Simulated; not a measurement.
# GeN+ (triplet): B2PLYP, RPA-PBE over a scan of the distance Ge1–N2, cc-pVDZ

Aim: run GeN+ (triplet) with these functionals over a scan of the distance Ge1–N2, and hold them against the top wave-function level at the same points.

The runs use an electronic-structure code, Gaussian basis; cc-pVDZ, all electrons in the functionals, frozen cores in the correlation of double hybrids and RPA.

Plan: B2PLYP, RPA-PBE, at 1.500 Å; 1.729 Å; 1.901 Å; 2.111 Å; 2.363 Å; 2.638 Å; 3.094 Å; 3.478 Å; 4.132 Å; 5.019 Å; 6.577 Å.

3 further runs of the same task are left out: 2 for a known fault of the program, 1 that didn't finish. Runs told in other sessions of the task aren't counted.

## 1. The system

The geometry derives from a PBE0/def2-TZVP stationary point (not a proven minimum). One bond is set to the value named and the two fragments are kept rigid. No spin-orbit coupling is included. The filled d shell of Ge may be among the frozen orbitals whatever the setting's name suggests.

2 atoms, charge 1, spin multiplicity 3.

Atoms are counted from 1 here; the program's logs count them from 0.

Bond lengths: Ge1–N2 1.901 Å.

No dispersion term is added.

The geometry shown and the zero of energy belong to the point 1.901 Å. The yardstick, FCI, and other wave-function levels (R restricted, U unrestricted, valence and pair active spaces) come from earlier runs.

## 2. B2PLYP, 1.500 Å

in.yaml

```yaml
crystal:
  periodic: [false, false, false]
  atoms:
    - {symbol: Ge, position_ang: [0.000000, 0.000000, 0.000000]}
    - {symbol: N, position_ang: [0.000000, 0.000000, 1.500000]}
basis:
  gaussian: {orbitals: cc-pVDZ}
total_charge: 1
magnetization: {spin_polarized: true, initial_magnetization: 2}
hamiltonian: {xc: {name: B2PLYP}}
correlation: {electrons: outside_noble_gas}
```

The run is started by

```bash
$ dft run in.yaml --threads 1 --pin off --events-out ev --progress --plain --max-ram 4096MiB --backend cpu
```

Log:

```text
Functional definition: B2PLYP
  name "B2PLYP"
  cite "Grimme, J. Chem. Phys. 124, 034108 (2006) doi:10.1063/1.2148954"
  cite "Becke, Phys. Rev. A 38, 3098 (1988) doi:10.1103/PhysRevA.38.3098"
  cite "Lee, Yang & Parr, Phys. Rev. B 37, 785 (1988) doi:10.1103/PhysRevB.37.785"
  parameter a = 0.53
  parameter c = 0.27
  exchange = (1 - a)*b88_x + a*exact_x
  correlation = (1 - c)*lyp_c + c*(mp2_os + mp2_ss)
470 factors; integrals over basis functions are off by at most 6.2e-4 eV
mean field evaluation 1: about -57964.7941 eV, gradient 5.0e1 eV
mean field evaluation 2: about -57964.9291 eV, gradient 4.9e1 eV
mean field evaluation 4: about -57977.8034 eV, gradient 6.3e0 eV
mean field evaluation 8: about -57978.4640 eV, gradient 2.3e-1 eV
mean field evaluation 16: about -57978.4896 eV, gradient 1.9e-3 eV
mean field evaluation 32: about -57978.4896 eV, gradient 6.7e-3 eV
mean field evaluation 64: about -57967.9116 eV, gradient 1.4e1 eV
mean field -57978.48959228 eV, -2130.6701932844 hartree, gradient 1.8e-6 eV, S^2 2.021833; 5 other end points of the search recorded, 0 dependent functions left out
15 core orbitals not correlated: weight in the atoms' cores, before any rotation towards them, 0.973 or more for the frozen orbitals, at most 0.025 for the correlated occupied ones
reference -57978.48968860 eV, -2130.6701968243 hartree; 5, 3 occupied and 21, 23 virtual orbitals, 470 factors
second order -5.76004355 eV of doubles, -0.00000000 eV of singles
Total energy: -57980.04490036 eV, -2130.7273498022 hartree
```

It took 3.2 s on 1 thread of AMD EPYC 7R13, shared host.

From the report: ⟨S²⟩ of the determinant 2.022 (pure triplet: 2.00).

## 3. B2PLYP, 1.729 Å

Edit in.yaml of step 2 so:

```diff
@@ -4,3 +4,3 @@
     - {symbol: Ge, position_ang: [0.000000, 0.000000, 0.000000]}
-    - {symbol: N, position_ang: [0.000000, 0.000000, 1.500000]}
+    - {symbol: N, position_ang: [0.000000, 0.000000, 1.729000]}
 basis:
```

The command is unchanged.

Log, shortened:

```text
Functional definition: B2PLYP
  name "B2PLYP"
  cite "Grimme, J. Chem. Phys. 124, 034108 (2006) doi:10.1063/1.2148954"
  cite "Becke, Phys. Rev. A 38, 3098 (1988) doi:10.1103/PhysRevA.38.3098"
  cite "Lee, Yang & Parr, Phys. Rev. B 37, 785 (1988) doi:10.1103/PhysRevB.37.785"
[...]
465 factors; integrals over basis functions are off by at most 4.8e-4 eV
[...]
mean field -57980.47329647 eV, -2130.7430930690 hartree, gradient 7.5e-7 eV, S^2 2.006094; 7 other end points of the search recorded, 0 dependent functions left out
15 core orbitals not correlated: weight in the atoms' cores, before any rotation towards them, 0.992 or more for the frozen orbitals, at most 0.007 for the correlated occupied ones
reference -57980.47339258 eV, -2130.7430966009 hartree; 5, 3 occupied and 21, 23 virtual orbitals, 465 factors
second order -4.94122483 eV of doubles, -0.00000000 eV of singles
Total energy: -57981.80752328 eV, -2130.7921250000 hartree
```

It took 6 s on 1 thread of AMD EPYC 7R13, shared host.

From the report: ⟨S²⟩ of the determinant 2.006 (pure triplet: 2.00).

## 4. B2PLYP, 1.901 Å

Edit in.yaml of step 3 so:

```diff
@@ -4,3 +4,3 @@
     - {symbol: Ge, position_ang: [0.000000, 0.000000, 0.000000]}
-    - {symbol: N, position_ang: [0.000000, 0.000000, 1.729000]}
+    - {symbol: N, position_ang: [0.000000, 0.000000, 1.901100]}
 basis:
```

The command is unchanged.

Log, shortened:

```text
Functional definition: B2PLYP
  name "B2PLYP"
  cite "Grimme, J. Chem. Phys. 124, 034108 (2006) doi:10.1063/1.2148954"
  cite "Becke, Phys. Rev. A 38, 3098 (1988) doi:10.1103/PhysRevA.38.3098"
  cite "Lee, Yang & Parr, Phys. Rev. B 37, 785 (1988) doi:10.1103/PhysRevB.37.785"
[...]
465 factors; integrals over basis functions are off by at most 4.7e-4 eV
[...]
mean field -57980.87362081 eV, -2130.7578047170 hartree, gradient 4.6e-6 eV, S^2 2.009462; 7 other end points of the search recorded, 0 dependent functions left out
15 core orbitals not correlated: weight in the atoms' cores, before any rotation towards them, 0.997 or more for the frozen orbitals, at most 0.002 for the correlated occupied ones
reference -57980.87371821 eV, -2130.7578082964 hartree; 5, 3 occupied and 21, 23 virtual orbitals, 465 factors
second order -5.15101472 eV of doubles, -0.00000000 eV of singles
Total energy: -57982.26449218 eV, -2130.8089182972 hartree
```

Wall time 4.2 s (1 thread of AMD EPYC 7R13, shared host).

From the report: ⟨S²⟩ of the determinant 2.009 (pure triplet: 2.00).

## 5. B2PLYP, 2.111 Å

Edit in.yaml of step 4 so:

```diff
@@ -4,3 +4,3 @@
     - {symbol: Ge, position_ang: [0.000000, 0.000000, 0.000000]}
-    - {symbol: N, position_ang: [0.000000, 0.000000, 1.901100]}
+    - {symbol: N, position_ang: [0.000000, 0.000000, 2.111000]}
 basis:
```

Same command.

Log, shortened:

```text
Functional definition: B2PLYP
  name "B2PLYP"
  cite "Grimme, J. Chem. Phys. 124, 034108 (2006) doi:10.1063/1.2148954"
  cite "Becke, Phys. Rev. A 38, 3098 (1988) doi:10.1103/PhysRevA.38.3098"
  cite "Lee, Yang & Parr, Phys. Rev. B 37, 785 (1988) doi:10.1103/PhysRevB.37.785"
[...]
465 factors; integrals over basis functions are off by at most 5.8e-4 eV
[...]
mean field -57980.62686470 eV, -2130.7487365973 hartree, gradient 4.1e-6 eV, S^2 2.032393; 6 other end points of the search recorded, 0 dependent functions left out
15 core orbitals not correlated: weight in the atoms' cores, before any rotation towards them, 0.999 or more for the frozen orbitals, at most 0.001 for the correlated occupied ones
reference -57980.62696353 eV, -2130.7487402294 hartree; 5, 3 occupied and 21, 23 virtual orbitals, 465 factors
second order -5.30927163 eV of doubles, -0.00000000 eV of singles
Total energy: -57982.06046688 eV, -2130.8014205055 hartree
```

Wall time 4.2 s (1 thread of AMD EPYC 7R13, shared host).

From the report: ⟨S²⟩ of the determinant 2.032 (pure triplet: 2.00).

From 1.901 Å: +19.7 kJ/mol.

## 6. B2PLYP, 2.363 Å

Edit in.yaml of step 5 so:

```diff
@@ -4,3 +4,3 @@
     - {symbol: Ge, position_ang: [0.000000, 0.000000, 0.000000]}
-    - {symbol: N, position_ang: [0.000000, 0.000000, 2.111000]}
+    - {symbol: N, position_ang: [0.000000, 0.000000, 2.363000]}
 basis:
```

The command is unchanged.

Log, shortened:

```text
Functional definition: B2PLYP
  name "B2PLYP"
  cite "Grimme, J. Chem. Phys. 124, 034108 (2006) doi:10.1063/1.2148954"
  cite "Becke, Phys. Rev. A 38, 3098 (1988) doi:10.1103/PhysRevA.38.3098"
  cite "Lee, Yang & Parr, Phys. Rev. B 37, 785 (1988) doi:10.1103/PhysRevB.37.785"
[...]
465 factors; integrals over basis functions are off by at most 5.1e-4 eV
[...]
mean field -57980.10203266 eV, -2130.7294493754 hartree, gradient 1.9e-6 eV, S^2 2.287033; 6 other end points of the search recorded, 0 dependent functions left out
15 core orbitals not correlated: weight in the atoms' cores, before any rotation towards them, 1.000 or more for the frozen orbitals, at most 0.000 for the correlated occupied ones
reference -57980.10213280 eV, -2130.7294530555 hartree; 5, 3 occupied and 21, 23 virtual orbitals, 465 factors
second order -4.76890365 eV of doubles, -0.00000000 eV of singles
Total energy: -57981.38973678 eV, -2130.7767716292 hartree
```

Run time: 6 s. Hardware: 1 thread of AMD EPYC 7R13, shared host.

From the report: ⟨S²⟩ of the determinant 2.287 (pure triplet: 2.00).

From 1.901 Å: +84.4 kJ/mol.

## 7. B2PLYP, 2.638 Å

Edit in.yaml of step 6 so:

```diff
@@ -4,3 +4,3 @@
     - {symbol: Ge, position_ang: [0.000000, 0.000000, 0.000000]}
-    - {symbol: N, position_ang: [0.000000, 0.000000, 2.363000]}
+    - {symbol: N, position_ang: [0.000000, 0.000000, 2.638000]}
 basis:
```

Launched as before.

Log, shortened:

```text
Functional definition: B2PLYP
  name "B2PLYP"
  cite "Grimme, J. Chem. Phys. 124, 034108 (2006) doi:10.1063/1.2148954"
  cite "Becke, Phys. Rev. A 38, 3098 (1988) doi:10.1103/PhysRevA.38.3098"
  cite "Lee, Yang & Parr, Phys. Rev. B 37, 785 (1988) doi:10.1103/PhysRevB.37.785"
[...]
465 factors; integrals over basis functions are off by at most 6.3e-4 eV
[...]
mean field -57979.82061064 eV, -2130.7191073073 hartree, gradient 8.7e-6 eV, S^2 2.815969; 7 other end points of the search recorded, 0 dependent functions left out
15 core orbitals not correlated: weight in the atoms' cores, before any rotation towards them, 1.000 or more for the frozen orbitals, at most 0.000 for the correlated occupied ones
reference -57979.82071125 eV, -2130.7191110043 hartree; 5, 3 occupied and 21, 23 virtual orbitals, 465 factors
second order -3.80798607 eV of doubles, -0.00000000 eV of singles
Total energy: -57980.84886748 eV, -2130.7568950492 hartree
```

Run time: 6.5 s. Hardware: 1 thread of AMD EPYC 7R13, shared host.

From the report: ⟨S²⟩ of the determinant 2.816 (pure triplet: 2.00). The determinant of B2PLYP (⟨S²⟩ 2.82) is far from a pure spin state, so its energy mixes those of several spin states; that is harmless only where they are near-degenerate.

From 1.901 Å: +136.6 kJ/mol.

## 8. B2PLYP, 3.094 Å

Edit in.yaml of step 7 so:

```diff
@@ -4,3 +4,3 @@
     - {symbol: Ge, position_ang: [0.000000, 0.000000, 0.000000]}
-    - {symbol: N, position_ang: [0.000000, 0.000000, 2.638000]}
+    - {symbol: N, position_ang: [0.000000, 0.000000, 3.094000]}
 basis:
```

Launched as before.

Log, shortened:

```text
Functional definition: B2PLYP
  name "B2PLYP"
  cite "Grimme, J. Chem. Phys. 124, 034108 (2006) doi:10.1063/1.2148954"
  cite "Becke, Phys. Rev. A 38, 3098 (1988) doi:10.1103/PhysRevA.38.3098"
  cite "Lee, Yang & Parr, Phys. Rev. B 37, 785 (1988) doi:10.1103/PhysRevB.37.785"
[...]
465 factors; integrals over basis functions are off by at most 6.8e-4 eV
[...]
mean field -57979.68730251 eV, -2130.7142083236 hartree, gradient 1.7e-9 eV, S^2 3.001134; 8 other end points of the search recorded, 0 dependent functions left out
15 core orbitals not correlated: weight in the atoms' cores, before any rotation towards them, 1.000 or more for the frozen orbitals, at most 0.000 for the correlated occupied ones
reference -57979.68740441 eV, -2130.7142120684 hartree; 5, 3 occupied and 21, 23 virtual orbitals, 465 factors
second order -3.46460487 eV of doubles, -0.00000000 eV of singles
Total energy: -57980.62284772 eV, -2130.7485889762 hartree
```

It took 8.5 s on 1 thread of AMD EPYC 7R13, shared host.

From the report: ⟨S²⟩ of the determinant 3.001 (pure triplet: 2.00). The determinant of B2PLYP (⟨S²⟩ 3.00) is far from a pure spin state, so its energy mixes those of several spin states; that is harmless only where they are near-degenerate.

From 1.901 Å: +158.4 kJ/mol.

## 9. B2PLYP, 3.478 Å

Edit in.yaml of step 8 so:

```diff
@@ -4,3 +4,3 @@
     - {symbol: Ge, position_ang: [0.000000, 0.000000, 0.000000]}
-    - {symbol: N, position_ang: [0.000000, 0.000000, 3.094000]}
+    - {symbol: N, position_ang: [0.000000, 0.000000, 3.478000]}
 basis:
```

Same command.

Log, shortened:

```text
Functional definition: B2PLYP
  name "B2PLYP"
  cite "Grimme, J. Chem. Phys. 124, 034108 (2006) doi:10.1063/1.2148954"
  cite "Becke, Phys. Rev. A 38, 3098 (1988) doi:10.1103/PhysRevA.38.3098"
  cite "Lee, Yang & Parr, Phys. Rev. B 37, 785 (1988) doi:10.1103/PhysRevB.37.785"
[...]
465 factors; integrals over basis functions are off by at most 6.1e-4 eV
[...]
mean field -57979.61386854 eV, -2130.7115096749 hartree, gradient 2.0e-6 eV, S^2 3.005377; 6 other end points of the search recorded, 0 dependent functions left out
15 core orbitals not correlated: weight in the atoms' cores, before any rotation towards them, 1.000 or more for the frozen orbitals, at most 0.000 for the correlated occupied ones
reference -57979.61397496 eV, -2130.7115135860 hartree; 5, 3 occupied and 21, 23 virtual orbitals, 465 factors
second order -3.42053153 eV of doubles, -0.00000000 eV of singles
Total energy: -57980.53751848 eV, -2130.7454531841 hartree
```

Run time: 7 s. Hardware: 1 thread of AMD EPYC 7R13, shared host.

From the report: ⟨S²⟩ of the determinant 3.005 (pure triplet: 2.00). The determinant of B2PLYP (⟨S²⟩ 3.01) is far from a pure spin state, so its energy mixes those of several spin states; that is harmless only where they are near-degenerate.

From 1.901 Å: +166.6 kJ/mol.

## 10. B2PLYP, 4.132 Å

Edit in.yaml of step 9 so:

```diff
@@ -4,3 +4,3 @@
     - {symbol: Ge, position_ang: [0.000000, 0.000000, 0.000000]}
-    - {symbol: N, position_ang: [0.000000, 0.000000, 3.478000]}
+    - {symbol: N, position_ang: [0.000000, 0.000000, 4.132000]}
 basis:
```

The command is unchanged.

Log, shortened:

```text
Functional definition: B2PLYP
  name "B2PLYP"
  cite "Grimme, J. Chem. Phys. 124, 034108 (2006) doi:10.1063/1.2148954"
  cite "Becke, Phys. Rev. A 38, 3098 (1988) doi:10.1103/PhysRevA.38.3098"
  cite "Lee, Yang & Parr, Phys. Rev. B 37, 785 (1988) doi:10.1103/PhysRevB.37.785"
[...]
466 factors; integrals over basis functions are off by at most 2.6e-4 eV
[...]
mean field -57979.54423397 eV, -2130.7089506519 hartree, gradient 1.7e-9 eV, S^2 3.006634; 5 other end points of the search recorded, 0 dependent functions left out
15 core orbitals not correlated: weight in the atoms' cores, before any rotation towards them, 1.000 or more for the frozen orbitals, at most 0.000 for the correlated occupied ones
reference -57979.54434872 eV, -2130.7089548688 hartree; 5, 3 occupied and 21, 23 virtual orbitals, 466 factors
second order -3.38749627 eV of doubles, -0.00000000 eV of singles
Total energy: -57980.45897271 eV, -2130.7425666806 hartree
```

Wall time 8 s (1 thread of AMD EPYC 7R13, shared host).

From the report: ⟨S²⟩ of the determinant 3.007 (pure triplet: 2.00). The determinant of B2PLYP (⟨S²⟩ 3.01) is far from a pure spin state, so its energy mixes those of several spin states; that is harmless only where they are near-degenerate.

From 1.901 Å: +174.2 kJ/mol.

## 11. B2PLYP, 5.019 Å

Edit in.yaml of step 10 so:

```diff
@@ -4,3 +4,3 @@
     - {symbol: Ge, position_ang: [0.000000, 0.000000, 0.000000]}
-    - {symbol: N, position_ang: [0.000000, 0.000000, 4.132000]}
+    - {symbol: N, position_ang: [0.000000, 0.000000, 5.019000]}
 basis:
```

Same command.

Log, shortened:

```text
Functional definition: B2PLYP
  name "B2PLYP"
  cite "Grimme, J. Chem. Phys. 124, 034108 (2006) doi:10.1063/1.2148954"
  cite "Becke, Phys. Rev. A 38, 3098 (1988) doi:10.1103/PhysRevA.38.3098"
  cite "Lee, Yang & Parr, Phys. Rev. B 37, 785 (1988) doi:10.1103/PhysRevB.37.785"
[...]
465 factors; integrals over basis functions are off by at most 2.4e-4 eV
[...]
mean field -57979.51330834 eV, -2130.7078141557 hartree, gradient 5.7e-10 eV, S^2 3.006713; 5 other end points of the search recorded, 0 dependent functions left out
15 core orbitals not correlated: weight in the atoms' cores, before any rotation towards them, 1.000 or more for the frozen orbitals, at most 0.000 for the correlated occupied ones
reference -57979.51342413 eV, -2130.7078184110 hartree; 5, 3 occupied and 21, 23 virtual orbitals, 465 factors
second order -3.37564799 eV of doubles, -0.00000000 eV of singles
Total energy: -57980.42484909 eV, -2130.7413126604 hartree
```

Run time: 8 s. Hardware: 1 thread of AMD EPYC 7R13, shared host.

From the report: ⟨S²⟩ of the determinant 3.007 (pure triplet: 2.00). The determinant of B2PLYP (⟨S²⟩ 3.01) is far from a pure spin state, so its energy mixes those of several spin states; that is harmless only where they are near-degenerate.

From 1.901 Å: +177.5 kJ/mol.

## 12. B2PLYP, 6.577 Å

Edit in.yaml of step 11 so:

```diff
@@ -4,3 +4,3 @@
     - {symbol: Ge, position_ang: [0.000000, 0.000000, 0.000000]}
-    - {symbol: N, position_ang: [0.000000, 0.000000, 5.019000]}
+    - {symbol: N, position_ang: [0.000000, 0.000000, 6.577000]}
 basis:
```

The command is unchanged.

Log, shortened:

```text
Functional definition: B2PLYP
  name "B2PLYP"
  cite "Grimme, J. Chem. Phys. 124, 034108 (2006) doi:10.1063/1.2148954"
  cite "Becke, Phys. Rev. A 38, 3098 (1988) doi:10.1103/PhysRevA.38.3098"
  cite "Lee, Yang & Parr, Phys. Rev. B 37, 785 (1988) doi:10.1103/PhysRevB.37.785"
[...]
465 factors; integrals over basis functions are off by at most 2.8e-5 eV
[...]
mean field -57979.50531444 eV, -2130.7075203853 hartree, gradient 1.5e-10 eV, S^2 3.006711; 5 other end points of the search recorded, 0 dependent functions left out
15 core orbitals not correlated: weight in the atoms' cores, before any rotation towards them, 1.000 or more for the frozen orbitals, at most 0.000 for the correlated occupied ones
reference -57979.50544599 eV, -2130.7075252197 hartree; 5, 3 occupied and 21, 23 virtual orbitals, 465 factors
second order -3.37379023 eV of doubles, -0.00000000 eV of singles
Total energy: -57980.41636935 eV, -2130.7410010358 hartree
```

It took 8 s on 1 thread of AMD EPYC 7R13, shared host.

From the report: ⟨S²⟩ of the determinant 3.007 (pure triplet: 2.00). The determinant of B2PLYP (⟨S²⟩ 3.01) is far from a pure spin state, so its energy mixes those of several spin states; that is harmless only where they are near-degenerate.

From 1.901 Å: +178.3 kJ/mol.

## 13. RPA-PBE, 1.500 Å

in.yaml

```yaml
crystal:
  periodic: [false, false, false]
  atoms:
    - {symbol: Ge, position_ang: [0.000000, 0.000000, 0.000000]}
    - {symbol: N, position_ang: [0.000000, 0.000000, 1.500000]}
basis:
  gaussian: {orbitals: cc-pVDZ}
total_charge: 1
magnetization: {spin_polarized: true, initial_magnetization: 2}
hamiltonian: {xc: {name: PBE}}
correlation: {method: rpa, electrons: outside_noble_gas}
```

Same command.

Log, shortened:

```text
Functional definition: PBE
  name "PBE"
  cite "Perdew, Burke & Ernzerhof, Phys. Rev. Lett. 77, 3865 (1996) doi:10.1103/PhysRevLett.77.3865"
  parent pbe
[...]
470 factors; integrals over basis functions are off by at most 6.2e-4 eV
[...]
mean field -57982.45033160 eV, -2130.8157477698 hartree, gradient 6.0e-7 eV, S^2 2.005900; 6 other end points of the search recorded, 0 dependent functions left out
15 core orbitals not correlated: weight in the atoms' cores, before any rotation towards them, 0.965 or more for the frozen orbitals, at most 0.032 for the correlated occupied ones
reference -57940.65056193 eV, -2129.2796345675 hartree; 5, 3 occupied and 21, 23 virtual orbitals, 470 factors
Total energy: -57949.14061090 eV, -2129.5916381125 hartree
```

Run time: 2.4 s. Hardware: 1 thread of AMD EPYC 7R13, shared host.

From the report: ⟨S²⟩ of the determinant 2.006 (pure triplet: 2.00).

## 14. RPA-PBE, 1.729 Å

Edit in.yaml of step 13 so:

```diff
@@ -4,3 +4,3 @@
     - {symbol: Ge, position_ang: [0.000000, 0.000000, 0.000000]}
-    - {symbol: N, position_ang: [0.000000, 0.000000, 1.500000]}
+    - {symbol: N, position_ang: [0.000000, 0.000000, 1.729000]}
 basis:
```

Launched as before.

Log, shortened:

```text
Functional definition: PBE
  name "PBE"
  cite "Perdew, Burke & Ernzerhof, Phys. Rev. Lett. 77, 3865 (1996) doi:10.1103/PhysRevLett.77.3865"
  parent pbe
[...]
465 factors; integrals over basis functions are off by at most 4.8e-4 eV
[...]
mean field -57984.23579993 eV, -2130.8813625208 hartree, gradient 1.7e-6 eV, S^2 2.015083; 7 other end points of the search recorded, 0 dependent functions left out
15 core orbitals not correlated: weight in the atoms' cores, before any rotation towards them, 0.992 or more for the frozen orbitals, at most 0.008 for the correlated occupied ones
reference -57942.42676466 eV, -2129.3449088138 hartree; 5, 3 occupied and 21, 23 virtual orbitals, 465 factors
Total energy: -57951.13639007 eV, -2129.6649816438 hartree
```

Run time: 3 s. Hardware: 1 thread of AMD EPYC 7R13, shared host.

From the report: ⟨S²⟩ of the determinant 2.015 (pure triplet: 2.00).

## 15. RPA-PBE, 1.901 Å

Edit in.yaml of step 14 so:

```diff
@@ -4,3 +4,3 @@
     - {symbol: Ge, position_ang: [0.000000, 0.000000, 0.000000]}
-    - {symbol: N, position_ang: [0.000000, 0.000000, 1.729000]}
+    - {symbol: N, position_ang: [0.000000, 0.000000, 1.901100]}
 basis:
```

Same command.

Log, shortened:

```text
Functional definition: PBE
  name "PBE"
  cite "Perdew, Burke & Ernzerhof, Phys. Rev. Lett. 77, 3865 (1996) doi:10.1103/PhysRevLett.77.3865"
  parent pbe
[...]
465 factors; integrals over basis functions are off by at most 4.7e-4 eV
[...]
mean field -57984.53513797 eV, -2130.8923629910 hartree, gradient 5.6e-6 eV, S^2 2.004800; 8 other end points of the search recorded, 0 dependent functions left out
15 core orbitals not correlated: weight in the atoms' cores, before any rotation towards them, 0.996 or more for the frozen orbitals, at most 0.003 for the correlated occupied ones
reference -57943.44760640 eV, -2129.3824240559 hartree; 5, 3 occupied and 21, 23 virtual orbitals, 465 factors
Total energy: -57951.56084083 eV, -2129.6805799218 hartree
```

Wall time 3.6 s (1 thread of AMD EPYC 7R13, shared host).

From the report: ⟨S²⟩ of the determinant 2.005 (pure triplet: 2.00).

(Part 1 of 2 ends here.)
